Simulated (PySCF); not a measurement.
# HBr: from the state search to spectroscopic constants

One job finds the state of HBr, follows it along the bond with each method and fits the curves.

Computed with PySCF 2.14.0. Level: H aug-cc-pVDZ, Br aug-cc-pVDZ-PP with ECP10, scalar-relativistic core potentials.

## Step 1: Input

Settings of the job:

```
atoms                         : H, Br
charge                        : 0
basis                         : H aug-cc-pVDZ, Br aug-cc-pVDZ-PP with ECP10
Hamiltonian                   : scalar-relativistic core potentials
basis functions               : 41
electrons treated             : 26
masses in u                   : 1.0078, 78.9183
levels                        : PBE0, PBE, r²SCAN, TPSSh, B3LYP, r²SCANh, LC-ωPBE, HF, MP2, SCS-MP2, CCSD, CCSD(T)
grid                          : 80 radial by 434 angular points
occupations                   : held fixed by the projection of orbital angular momentum
dissociation limit            : H + Br, each in its ground configuration
starting distance in angstrom : 1.435
values of 2S to try           : 0, 2
```

On the command line:

```sh
> OMP_NUM_THREADS=1 python dia.py task.json out
```

After this run come: The PBE0 curve of the state that the search chose; Higher solutions at PBE0; PBE (GGA); r²SCAN (meta-GGA); TPSSh (hybrid meta-GGA); B3LYP (global hybrid GGA); r²SCANh; LC-ωPBE (range-separated hybrid); RHF (mean field); Correlated methods on the Hartree–Fock reference.

Q: Predict the outcome of this session. Wanted: for each run, Re; ωe; De; μ.

The runs gave:

Lowest PBE0 solution found, without spin–orbit coupling: ¹Σ⁺ (singlet), closed shell. The other levels ran on it alone.

```csv
level,Re (Å),ωe (cm⁻¹),De (eV),μ (D)
RHF,1.412,2794,2.78,-0.91
RHF-MP2,1.420,2719,3.81,n/a
RHF-SCS-MP2,1.422,2699,3.80,n/a
RHF-CCSD,1.424,2672,3.82,n/a
RHF-CCSD(T),1.426,2657,3.86,n/a
PBE,1.442,2556,3.98,-0.77
r²SCAN,1.429,2634,4.00,-0.84
TPSSh,1.431,2621,4.02,-0.80
r²SCANh,1.425,2660,3.97,-0.85
B3LYP,1.434,2599,3.92,-0.79
PBE0,1.428,2656,3.91,-0.82
LC-ωPBE,1.421,2732,3.81,-0.86
measured,1.414435,2648.975,n/a,n/a
```

De is counted to H + Br in their ground configurations. A positive dipole means H(−)Br(+).

Measured values: Huber and Herzberg, Constants of Diatomic Molecules, 1979.

Differences from the measured constants:

```csv
level,Re (mÅ),ωe (%)
RHF,-3,+5.5
RHF-MP2,+5,+2.7
RHF-SCS-MP2,+8,+1.9
RHF-CCSD,+10,+0.9
RHF-CCSD(T),+12,+0.3
PBE,+28,-3.5
r²SCAN,+14,-0.6
TPSSh,+16,-1.0
r²SCANh,+11,+0.4
B3LYP,+20,-1.9
PBE0,+14,+0.3
LC-ωPBE,+6,+3.1
```

What this shows: Against the measured constants, the bond length is nearest at RHF (-3 mÅ) and farthest at PBE (+28 mÅ); the wavenumber is nearest at RHF-CCSD(T) and PBE0 (+0.3 %) and farthest at RHF (+5.5 %). PBE has the long and soft bond that GGAs tend to give. In a basis this small the correlated methods are far from their limit, so the ranking is that of method and basis together. Among the levels with a De in the table, it runs from 2.78 eV (RHF) to 4.02 eV (TPSSh).

Correlated steps freeze 4 core orbitals.

**Sources of the measured values.**

Huber and Herzberg, Constants of Diatomic Molecules, 1979 reports, for the gas: bond length Re 1.41444 Å; harmonic wavenumber ωe 2648.97 cm⁻¹.
